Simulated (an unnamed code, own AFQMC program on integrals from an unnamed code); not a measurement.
# CHGe (doublet): quantum Monte Carlo beside coupled cluster at scale of all distances = 1.278, cc-pVDZ

How near does AFQMC come to the top of the ladder for CHGe (doublet)?

The runs use the unnamed code, Gaussian basis, and an in-house AFQMC program on its integrals; all values are calculated; cc-pVDZ, frozen cores.

To be run: PBE (unrestricted); r2SCAN (unrestricted); PBE0 (unrestricted); B3LYP (unrestricted); wB97M-V (unrestricted); B2PLYP (unrestricted); CCSD(T) on UHF; CCSDT(Q) on UHF; Phaseless AFQMC, CISD trial on UHF; Phaseless AFQMC, single-determinant trial on UHF; Phaseless AFQMC, CISD trial on UHF; Phaseless AFQMC, CISD trial on UHF.

12 further runs of the same task are left out: 12 that didn't finish.

**1. The geometry**

The geometry derives from a PBE0/def2-TZVP stationary point (not a proven minimum). All distances are scaled together. No spin-orbit coupling is included. The filled d shell of Ge may be among the frozen orbitals whatever the setting's name suggests; the logs give the count.

3 atoms, charge 0, spin multiplicity 2.

Atoms are counted from 1 here; the program's logs count them from 0.

Bond lengths: Ge1–C2 2.278 Å.

**2. PBE (unrestricted)**

in.yaml

```yaml
crystal:
  periodic: [false, false, false]
  atoms:
    - {symbol: Ge, position_ang: [0.000000, 0.000000, 0.102579]}
    - {symbol: C, position_ang: [0.000000, 0.000000, -2.174953]}
    - {symbol: H, position_ang: [0.000000, 0.000000, 2.072374]}
basis:
  gaussian: {orbitals: cc-pVDZ}
magnetization: {spin_polarized: true, initial_magnetization: 1}
hamiltonian: {xc: {name: PBE}}
output: {orbitals: {seedname: orbitals}}
```

The run is started by

```bash
> dft run in.yaml --threads 1 --pin off --events-out ev --progress --plain --max-ram 1382MiB
```

Log:

```text
Functional definition: PBE
  name "PBE"
  cite "Perdew, Burke & Ernzerhof, Phys. Rev. Lett. 77, 3865 (1996) doi:10.1103/PhysRevLett.77.3865"
  parent pbe
  parameter kappa = 0.804
  parameter beta = 0.06672455060314922
  exchange = pbe_x(kappa = kappa, mu = beta*pi^2/3)
  correlation = pbe_c(beta = beta)
506 factors; integrals over basis functions are off by at most 1.3e-3 eV
mean field evaluation 1: about -57543.0143 eV, gradient 3.6e1 eV
mean field evaluation 2: about -57437.1729 eV, gradient 8.0e1 eV
mean field evaluation 4: about -57551.6137 eV, gradient 1.1e1 eV
mean field evaluation 8: about -57552.7392 eV, gradient 1.9e-1 eV
mean field evaluation 16: about -57552.7472 eV, gradient 4.9e-3 eV
mean field evaluation 32: about -57550.2257 eV, gradient 9.1e0 eV
mean field evaluation 64: about -57551.9643 eV, gradient 7.5e-1 eV
mean field evaluation 96: about -57549.5186 eV, gradient 1.1e1 eV
mean field evaluation 128: about -57551.9012 eV, gradient 1.2e0 eV
mean field -57552.74720318 eV, -2115.0244490635 hartree, gradient 1.3e-5 eV, S^2 1.083121; 15 other end points of the search recorded, 0 dependent functions left out
reference -57552.74723076 eV, -2115.0244500773 hartree; 20, 19 occupied and 26, 27 virtual orbitals, 506 factors
Total energy: -57552.74723076 eV, -2115.0244500773 hartree
```

Wall time 3.9 s (1 thread of Intel Xeon 6975P-C (Granite Rapids), shared host).

From the report: ⟨S²⟩ of the determinant 1.083 (pure doublet: 0.75).

**3. r2SCAN (unrestricted)**

Changes to in.yaml since step 2:

```diff
@@ -9,3 +9,2 @@
 magnetization: {spin_polarized: true, initial_magnetization: 1}
-hamiltonian: {xc: {name: PBE}}
-output: {orbitals: {seedname: orbitals}}
+hamiltonian: {xc: {name: r2SCAN}}
```

The command is unchanged.

Log, cut to the lines that bear on the results:

```text
Functional definition: r2SCAN
  name "r2SCAN"
  cite "Furness, Kaplan, Ning, Perdew & Sun, J. Phys. Chem. Lett. 11, 8208 (2020) doi:10.1021/acs.jpclett.0c02405"
  cite "Furness, Kaplan, Ning, Perdew & Sun, J. Phys. Chem. Lett. 11, 9248 (2020) doi:10.1021/acs.jpclett.0c03077"
  parent r2scan
[...]
506 factors; integrals over basis functions are off by at most 1.3e-3 eV
[...]
mean field -57561.54825973 eV, -2115.3478819264 hartree, gradient 1.7e-5 eV, S^2 1.484758; 15 other end points of the search recorded, 0 dependent functions left out
reference -57561.54826860 eV, -2115.3478822521 hartree; 20, 19 occupied and 26, 27 virtual orbitals, 506 factors
Total energy: -57561.54826860 eV, -2115.3478822521 hartree
```

It took 10 s on 1 thread of Intel Xeon 6975P-C (Granite Rapids), shared host.

From the report: ⟨S²⟩ of the determinant 1.485 (pure doublet: 0.75). The determinant is far from a pure spin state, so its energy mixes those of several spin states (harmless only where they are near-degenerate, as at dissociation).

**4. PBE0 (unrestricted)**

Changes to in.yaml since step 3:

```diff
@@ -9,2 +9,3 @@
 magnetization: {spin_polarized: true, initial_magnetization: 1}
-hamiltonian: {xc: {name: r2SCAN}}
+hamiltonian: {xc: {name: PBE0}}
+output: {orbitals: {seedname: orbitals}}
```

Launched as before.

Log, cut to the lines that bear on the results:

```text
Functional definition: PBE0
  name "PBE0"
  cite "Adamo & Barone, J. Chem. Phys. 110, 6158 (1999) doi:10.1063/1.478522"
  cite "Perdew, Burke & Ernzerhof, Phys. Rev. Lett. 77, 3865 (1996) doi:10.1103/PhysRevLett.77.3865"
  parent pbe
[...]
506 factors; integrals over basis functions are off by at most 1.3e-3 eV
[...]
mean field -57553.84810696 eV, -2115.0649065312 hartree, gradient 4.3e-5 eV, S^2 1.501332; 11 other end points of the search recorded, 0 dependent functions left out
reference -57553.84812828 eV, -2115.0649073149 hartree; 20, 19 occupied and 26, 27 virtual orbitals, 506 factors
Total energy: -57553.84812828 eV, -2115.0649073149 hartree
```

It took 4.7 s on 1 thread of Intel Xeon 6975P-C (Granite Rapids), shared host.

From the report: ⟨S²⟩ of the determinant 1.501 (pure doublet: 0.75). The determinant is far from a pure spin state, so its energy mixes those of several spin states (harmless only where they are near-degenerate, as at dissociation).

**5. B3LYP (unrestricted)**

Changes to in.yaml since step 4:

```diff
@@ -9,3 +9,2 @@
 magnetization: {spin_polarized: true, initial_magnetization: 1}
-hamiltonian: {xc: {name: PBE0}}
-output: {orbitals: {seedname: orbitals}}
+hamiltonian: {xc: {name: B3LYP}}
```

Launched as before.

Log, cut to the lines that bear on the results:

```text
Functional definition: B3LYP
  name "B3LYP"
  cite "Stephens, Devlin, Chabalowski & Frisch, J. Phys. Chem. 98, 11623 (1994) doi:10.1021/j100096a001"
  cite "Becke, Phys. Rev. A 38, 3098 (1988) doi:10.1103/PhysRevA.38.3098"
  cite "Lee, Yang & Parr, Phys. Rev. B 37, 785 (1988) doi:10.1103/PhysRevB.37.785"
  cite "Vosko, Wilk & Nusair, Can. J. Phys. 58, 1200 (1980) doi:10.1139/p80-159"
[...]
506 factors; integrals over basis functions are off by at most 1.3e-3 eV
[...]
mean field -57563.84305316 eV, -2115.4322140295 hartree, gradient 1.9e-5 eV, S^2 1.366031; 13 other end points of the search recorded, 0 dependent functions left out
reference -57563.84324810 eV, -2115.4322211932 hartree; 20, 19 occupied and 26, 27 virtual orbitals, 506 factors
Total energy: -57563.84324810 eV, -2115.4322211932 hartree
```

Run time: 6.5 s. Hardware: 1 thread of Intel Xeon 6975P-C (Granite Rapids), shared host.

From the report: ⟨S²⟩ of the determinant 1.366 (pure doublet: 0.75). The determinant is far from a pure spin state, so its energy mixes those of several spin states (harmless only where they are near-degenerate, as at dissociation).

**6. wB97M-V (unrestricted)**

Changes to in.yaml since step 5:

```diff
@@ -9,2 +9,3 @@
 magnetization: {spin_polarized: true, initial_magnetization: 1}
-hamiltonian: {xc: {name: B3LYP}}
+hamiltonian: {xc: {name: wB97M-V}}
+output: {orbitals: {seedname: orbitals}}
```

The command is unchanged.

Log, cut to the lines that bear on the results:

```text
Functional definition: wB97M-V
  name "wB97M-V"
  cite "Mardirossian & Head-Gordon, J. Chem. Phys. 144, 214110 (2016) doi:10.1063/1.4952647"
  cite "Becke, J. Chem. Phys. 107, 8554 (1997) doi:10.1063/1.475007"
  cite "Vydrov & Van Voorhis, J. Chem. Phys. 133, 244103 (2010) doi:10.1063/1.3521275"
  # Of w^i u^j: cxij and so on, Table III.
[...]
  gx(w, u) = 1 - cx + cx01*u + cx10*w
  gss(w, u) = css00 + css04*u^4 + css10*w + css20*w^2 + css43*w^4*u^3
  gos(w, u) = cos00 + cos10*w + (cos20 + cos21*u)*w^2 + (cos60 + cos61*u)*w^6
[...]
      + integral(e_c_pw_mod_opposite_spin*gos(b97_w_opposite, b97_u_opposite)) + vv10(b, c)
506 factors; integrals over basis functions are off by at most 1.3e-3 eV
141 factors; integrals over basis functions are off by at most 3.3e-5 eV
[...]
mean field -57558.58667680 eV, -2115.2390457611 hartree, gradient 2.1e-5 eV, S^2 1.570552; 7 other end points of the search recorded, 0 dependent functions left out
reference -57558.58670663 eV, -2115.2390468573 hartree; 20, 19 occupied and 26, 27 virtual orbitals, 506 factors
Total energy: -57558.58670663 eV, -2115.2390468573 hartree
```

It took 12 s on 1 thread of Intel Xeon 6975P-C (Granite Rapids), shared host.

From the report: ⟨S²⟩ of the determinant 1.571 (pure doublet: 0.75). The determinant is far from a pure spin state, so its energy mixes those of several spin states (harmless only where they are near-degenerate, as at dissociation).

**7. B2PLYP (unrestricted)**

Changes to in.yaml since step 6:

```diff
@@ -9,3 +9,3 @@
 magnetization: {spin_polarized: true, initial_magnetization: 1}
-hamiltonian: {xc: {name: wB97M-V}}
-output: {orbitals: {seedname: orbitals}}
+hamiltonian: {xc: {name: B2PLYP}}
+correlation: {electrons: outside_noble_gas}
```

Same command.

Log, cut to the lines that bear on the results:

```text
Functional definition: B2PLYP
  name "B2PLYP"
  cite "Grimme, J. Chem. Phys. 124, 034108 (2006) doi:10.1063/1.2148954"
  cite "Becke, Phys. Rev. A 38, 3098 (1988) doi:10.1103/PhysRevA.38.3098"
  cite "Lee, Yang & Parr, Phys. Rev. B 37, 785 (1988) doi:10.1103/PhysRevB.37.785"
[...]
506 factors; integrals over basis functions are off by at most 1.3e-3 eV
[...]
mean field -57548.37297883 eV, -2114.8636992838 hartree, gradient 2.7e-6 eV, S^2 1.783658; 14 other end points of the search recorded, 0 dependent functions left out
15 core orbitals not correlated: weight in the atoms' cores, before any rotation towards them, 1.000 or more for the frozen orbitals, at most 0.000 for the correlated occupied ones
reference -57548.37310269 eV, -2114.8637038357 hartree; 5, 4 occupied and 26, 27 virtual orbitals, 506 factors
second order -5.27584006 eV of doubles, -0.00000000 eV of singles
Total energy: -57549.79757951 eV, -2114.9160523931 hartree
```

Run time: 7.5 s. Hardware: 1 thread of Intel Xeon 6975P-C (Granite Rapids), shared host.

From the report: ⟨S²⟩ of the determinant 1.784 (pure doublet: 0.75). The determinant is far from a pure spin state, so its energy mixes those of several spin states (harmless only where they are near-degenerate, as at dissociation).

**8. CCSD(T) on UHF**

Changes to in.yaml since step 7:

```diff
@@ -9,3 +9,2 @@
 magnetization: {spin_polarized: true, initial_magnetization: 1}
-hamiltonian: {xc: {name: B2PLYP}}
-correlation: {electrons: outside_noble_gas}
+correlation: {method: ccsd_t, electrons: outside_noble_gas, hamiltonian_folder: ham}
```

Same command.

Log, cut to the lines that bear on the results:

```text
Functional definition: HF
  name "HF"
  cite "Fock, Z. Phys. 61, 126 (1930) doi:10.1007/BF01340294"
  parent pbe
[...]
506 factors; integrals over basis functions are off by at most 1.3e-3 eV
[...]
mean field -57512.29817730 eV, -2113.5379747800 hartree, gradient 5.1e-6 eV, S^2 2.240823; 37 other end points of the search recorded, 0 dependent functions left out
determinant -57512.29817730 eV, -2113.5379747800 hartree, with singles and doubles -57517.10332814 eV, -2113.7145608163 hartree
determinant -57511.64229815 eV, -2113.5138716659 hartree, with singles and doubles -57516.66417615 eV, -2113.6984222782 hartree
determinant -57511.40023793 eV, -2113.5049761168 hartree, with singles and doubles -57516.80814341 eV, -2113.7037129775 hartree
determinant -57511.38335953 eV, -2113.5043558469 hartree, with singles and doubles -57516.83958519 eV, -2113.7048684414 hartree
[...]
determinant -57511.38335953 eV, -2113.5043558469 hartree, with singles and doubles -57516.99826981 eV, -2113.7106999939 hartree
determinant -57510.20001802 eV, -2113.4608688485 hartree, with singles and doubles -57516.91464632 eV, -2113.7076268873 hartree
determinant -57509.84677231 eV, -2113.4478873082 hartree, with singles and doubles -57516.98618580 eV, -2113.7102559146 hartree
15 core orbitals not correlated: weight in the atoms' cores, before any rotation towards them, 1.000 or more for the frozen orbitals, at most 0.000 for the correlated occupied ones
reference -57509.84677231 eV, -2113.4478873083 hartree; 5, 4 occupied and 26, 27 virtual orbitals, 506 factors
second order -5.99379501 eV of doubles, -0.00000000 eV of singles
cycle   1  -6.10295031 eV  change   -4.3e-1 eV  update   1.8e-1
[...]
cycle  20  -7.13941417 eV  change   -5.5e-6 eV  update   8.3e-6
perturbative correction -0.74201028 eV, -0.0272683749 hartree
WARN: these amplitudes may be one of several solutions (largest doubles amplitude 0.26, level shift 0.94 eV)
Total energy: -57517.72819676 eV, -2113.7375243145 hartree
```

It took 19 s on 1 thread of Intel Xeon 6975P-C (Granite Rapids), shared host.

From the report: ⟨S²⟩ of the determinant 0.756 (pure doublet: 0.75); correlation -7.8814 eV; T1 0.115; largest double amplitude 0.26. The report flags that the cluster equations may have other roots.

This run also writes the integrals to the folder ham.

**9. CCSDT(Q) on UHF**

Changes to in.yaml since step 8:

```diff
@@ -9,2 +9,2 @@
 magnetization: {spin_polarized: true, initial_magnetization: 1}
-correlation: {method: ccsd_t, electrons: outside_noble_gas, hamiltonian_folder: ham}
+correlation: {method: ccsdt_q, electrons: outside_noble_gas}
```

The command is unchanged.

Log, cut to the lines that bear on the results:

```text
Functional definition: HF
  name "HF"
  cite "Fock, Z. Phys. 61, 126 (1930) doi:10.1007/BF01340294"
  parent pbe
[...]
862 factors; integrals over basis functions are off by at most 1.9e-7 eV
[...]
mean field -57512.29823179 eV, -2113.5379767824 hartree, gradient 1.3e-6 eV, S^2 2.240827; 37 other end points of the search recorded, 0 dependent functions left out
determinant -57512.29823179 eV, -2113.5379767824 hartree, with singles and doubles -57517.10338716 eV, -2113.7145629852 hartree
determinant -57511.64236183 eV, -2113.5138740058 hartree, with singles and doubles -57516.66424465 eV, -2113.6984247957 hartree
determinant -57511.40029076 eV, -2113.5049780583 hartree, with singles and doubles -57516.80820891 eV, -2113.7037153844 hartree
determinant -57511.38341216 eV, -2113.5043577811 hartree, with singles and doubles -57516.83965384 eV, -2113.7048709643 hartree
[...]
determinant -57511.38341216 eV, -2113.5043577811 hartree, with singles and doubles -57516.99833755 eV, -2113.7107024833 hartree
determinant -57510.20007138 eV, -2113.4608708094 hartree, with singles and doubles -57516.91472754 eV, -2113.7076298719 hartree
determinant -57509.84683443 eV, -2113.4478895910 hartree, with singles and doubles -57516.98625031 eV, -2113.7102582853 hartree
15 core orbitals not correlated: weight in the atoms' cores, before any rotation towards them, 1.000 or more for the frozen orbitals, at most 0.000 for the correlated occupied ones
reference -57509.84683443 eV, -2113.4478895910 hartree; 5, 4 occupied and 26, 27 virtual orbitals, 862 factors
second order -5.99382120 eV of doubles, -0.00000000 eV of singles
cycle   1  -6.10296502 eV  change   -4.3e-1 eV  update   2.0e-1
[...]
cycle  37  -7.82994123 eV  change   -1.9e-7 eV  update   3.4e-7
perturbative correction -0.17578872 eV, -0.0064601163 hartree
WARN: these amplitudes may be one of several solutions (largest doubles amplitude 0.33, level shift 0.94 eV)
Total energy: -57517.85256437 eV, -2113.7420947400 hartree
```

It took 27 s on 1 thread of Intel Xeon 6975P-C (Granite Rapids), shared host.

From the report: ⟨S²⟩ of the determinant 0.756 (pure doublet: 0.75); correlation -8.0057 eV; T1 0.118; largest double amplitude 0.33. The report flags that the cluster equations may have other roots.

**10. Phaseless AFQMC, CISD trial on UHF**

It reads the integrals that the CCSD(T) run on this determinant wrote.

The run is started by

```bash
> afqmc ham --method phaseless --trial cisd --walkers 60 --populations 1 --least-time 40 --time-step 0.005 --steps-per-block 50 --equilibration-blocks 40 --max-blocks 300 --target-error 0.00072 --factor-cut 1e-05 --start spin_pure --seed 126 --release-times 0.24,0.51,0.99,1.62,2.4 --release-step 0.03 --release-every 4 --taylor-order 6
```

Log:

```text
orbitals 31  electrons 5 4  factors 217 of 506
reference energy -2113.44788731 Eh
CCSD correlation -0.26236822 Eh in 23 cycles, weight of the determinant in the CISD state 0.6386
energy of the start -2113.709817 Eh
 block  time / (1/Eh)  mean weight  energy / Eh
     1     0.250  1.0001  -2113.706131
     2     0.500  1.0009  -2113.708163
     3     0.750  0.9979  -2113.709579
     4     1.000  1.0017  -2113.721174
     5     1.250  1.0013  -2113.730069
     6     1.500  1.0006  -2113.739999
     7     1.750  1.0003  -2113.728387
     8     2.000  0.9994  -2113.726717
     9     2.250  1.0011  -2113.739658
    10     2.500  0.9995  -2113.739629
    17     4.250  1.0012  -2113.732099
    25     6.250  0.9990  -2113.738265
    33     8.250  0.9998  -2113.744858
    41    10.250  1.0004  -2113.739791
    49    12.250  0.9988  -2113.721839
    57    14.250  0.9985  -2113.725905
    65    16.250  1.0009  -2113.718578
    73    18.250  0.9965  -2113.760562
    81    20.250  0.9987  -2113.716505
    89    22.250  0.9991  -2113.748727
    97    24.250  0.9988  -2113.723028
   105    26.250  1.0008  -2113.706489
   113    28.250  0.9975  -2113.721660
   121    30.250  1.0011  -2113.741282
   129    32.250  1.0017  -2113.734209
   137    34.250  0.9986  -2113.736158
   145    36.250  0.9962  -2113.725486
   153    38.250  0.9985  -2113.727032
   161    40.250  0.9991  -2113.722612
   169    42.250  1.0003  -2113.716907
   177    44.250  1.0018  -2113.728510
   185    46.250  1.0018  -2113.731690
   193    48.250  0.9983  -2113.719607
   201    50.250  1.0010  -2113.727616
   209    52.250  0.9993  -2113.732518
   217    54.250  1.0003  -2113.739974
   225    56.250  1.0010  -2113.725311
   233    58.250  1.0012  -2113.702172
   241    60.250  0.9980  -2113.712816
   249    62.250  0.9994  -2113.715730
   257    64.250  0.9999  -2113.733752
   265    66.250  0.9985  -2113.751333
   273    68.250  1.0008  -2113.732223
   281    70.250  1.0002  -2113.723778
   289    72.250  1.0018  -2113.728644
   297    74.250  0.9968  -2113.729307
   305    76.250  1.0009  -2113.725194
   313    78.250  1.0004  -2113.707739
   321    80.250  1.0012  -2113.711447
   329    82.250  0.9979  -2113.710451
   337    84.250  1.0032  -2113.725600
blocks merged  error / Eh  count
     1  0.000683  300
     2  0.000838  150
     4  0.001017  75
     8  0.001182  37
    16  0.001414  18
    32  0.001701  9
released: time / (1/Eh)  energy / Eh  error  mean overlap
  0.24  -2113.728203  0.001238  1.0082
  0.51  -2113.729617  0.001331  1.0133
  0.99  -2113.730977  0.001642  1.0146
  1.62  -2113.733488  0.002119  1.0158
  2.40  -2113.734359  0.002510  1.0210
energy -2113.727186 +/- 0.001414 Eh
```

Energy -57517.4469 ± 0.0385 eV. Caveats: constraint bias not in the error; error above the target; other roots. The error still grows with block length (0.0322 to 0.0463 eV), so the bar may be too small.

**11. Phaseless AFQMC, single-determinant trial on UHF**

It reads the integrals that the CCSD(T) run on this determinant wrote.

The run is started by

```bash
> afqmc ham --method phaseless --trial hf --walkers 120 --populations 1 --least-time 40 --time-step 0.005 --steps-per-block 20 --equilibration-blocks 160 --max-blocks 600 --target-error 0.00216 --factor-cut 1e-05 --start spin_pure --seed 9661 --taylor-order 6
```

Log:

```text
orbitals 31  electrons 5 4  factors 217 of 506
reference energy -2113.44788731 Eh
CCSD correlation -0.26236822 Eh in 23 cycles, weight of the determinant in the CISD state 0.6386
energy of the start -2113.447989 Eh
 block  time / (1/Eh)  mean weight  energy / Eh
     1     0.100  1.0015  -2113.484266
     2     0.200  1.0005  -2113.515502
     3     0.300  1.0005  -2113.542326
     4     0.400  1.0010  -2113.556389
     5     0.500  1.0015  -2113.567115
     6     0.600  1.0007  -2113.580451
     7     0.700  0.9998  -2113.590100
     8     0.800  1.0019  -2113.607358
     9     0.900  1.0000  -2113.602123
    10     1.000  1.0027  -2113.613551
    20     2.000  1.0014  -2113.650929
    39     3.900  0.9992  -2113.679274
    58     5.800  1.0011  -2113.713753
    77     7.700  1.0004  -2113.691582
    96     9.600  0.9987  -2113.697674
   115    11.500  1.0002  -2113.675370
   134    13.400  1.0007  -2113.721729
   153    15.300  1.0004  -2113.692876
   172    17.200  1.0003  -2113.695044
   191    19.100  1.0014  -2113.712515
   210    21.000  1.0021  -2113.688365
   229    22.900  0.9997  -2113.731030
   248    24.800  1.0003  -2113.691463
   267    26.700  1.0004  -2113.697842
   286    28.600  1.0005  -2113.698130
   305    30.500  0.9991  -2113.733587
   324    32.400  0.9992  -2113.754891
   343    34.300  0.9997  -2113.697005
   362    36.200  0.9989  -2113.722501
   381    38.100  1.0002  -2113.700821
   400    40.000  1.0008  -2113.686637
   419    41.900  0.9982  -2113.698998
   438    43.800  1.0018  -2113.735191
   457    45.700  1.0000  -2113.701487
   476    47.600  0.9983  -2113.725106
   495    49.500  1.0024  -2113.731273
   514    51.400  1.0002  -2113.722061
   533    53.300  1.0024  -2113.693889
   552    55.200  1.0002  -2113.717355
   571    57.100  1.0008  -2113.703385
   590    59.000  1.0009  -2113.694526
   609    60.900  0.9999  -2113.714871
   628    62.800  0.9998  -2113.734590
   647    64.700  1.0011  -2113.722009
   666    66.600  1.0000  -2113.685451
   685    68.500  1.0025  -2113.708052
   704    70.400  0.9967  -2113.701686
   723    72.300  0.9984  -2113.721680
   742    74.200  0.9994  -2113.679465
blocks merged  error / Eh  count
     1  0.001148  600
     2  0.001498  300
     4  0.001944  150
     8  0.002381  75
    16  0.002959  37
    32  0.002736  18
    64  0.001741  9
energy -2113.708009 +/- 0.002959 Eh
```

Energy -57516.9250 ± 0.0805 eV. Caveats: constraint bias not in the error; other roots.

(Continued in part 2 of 2.)
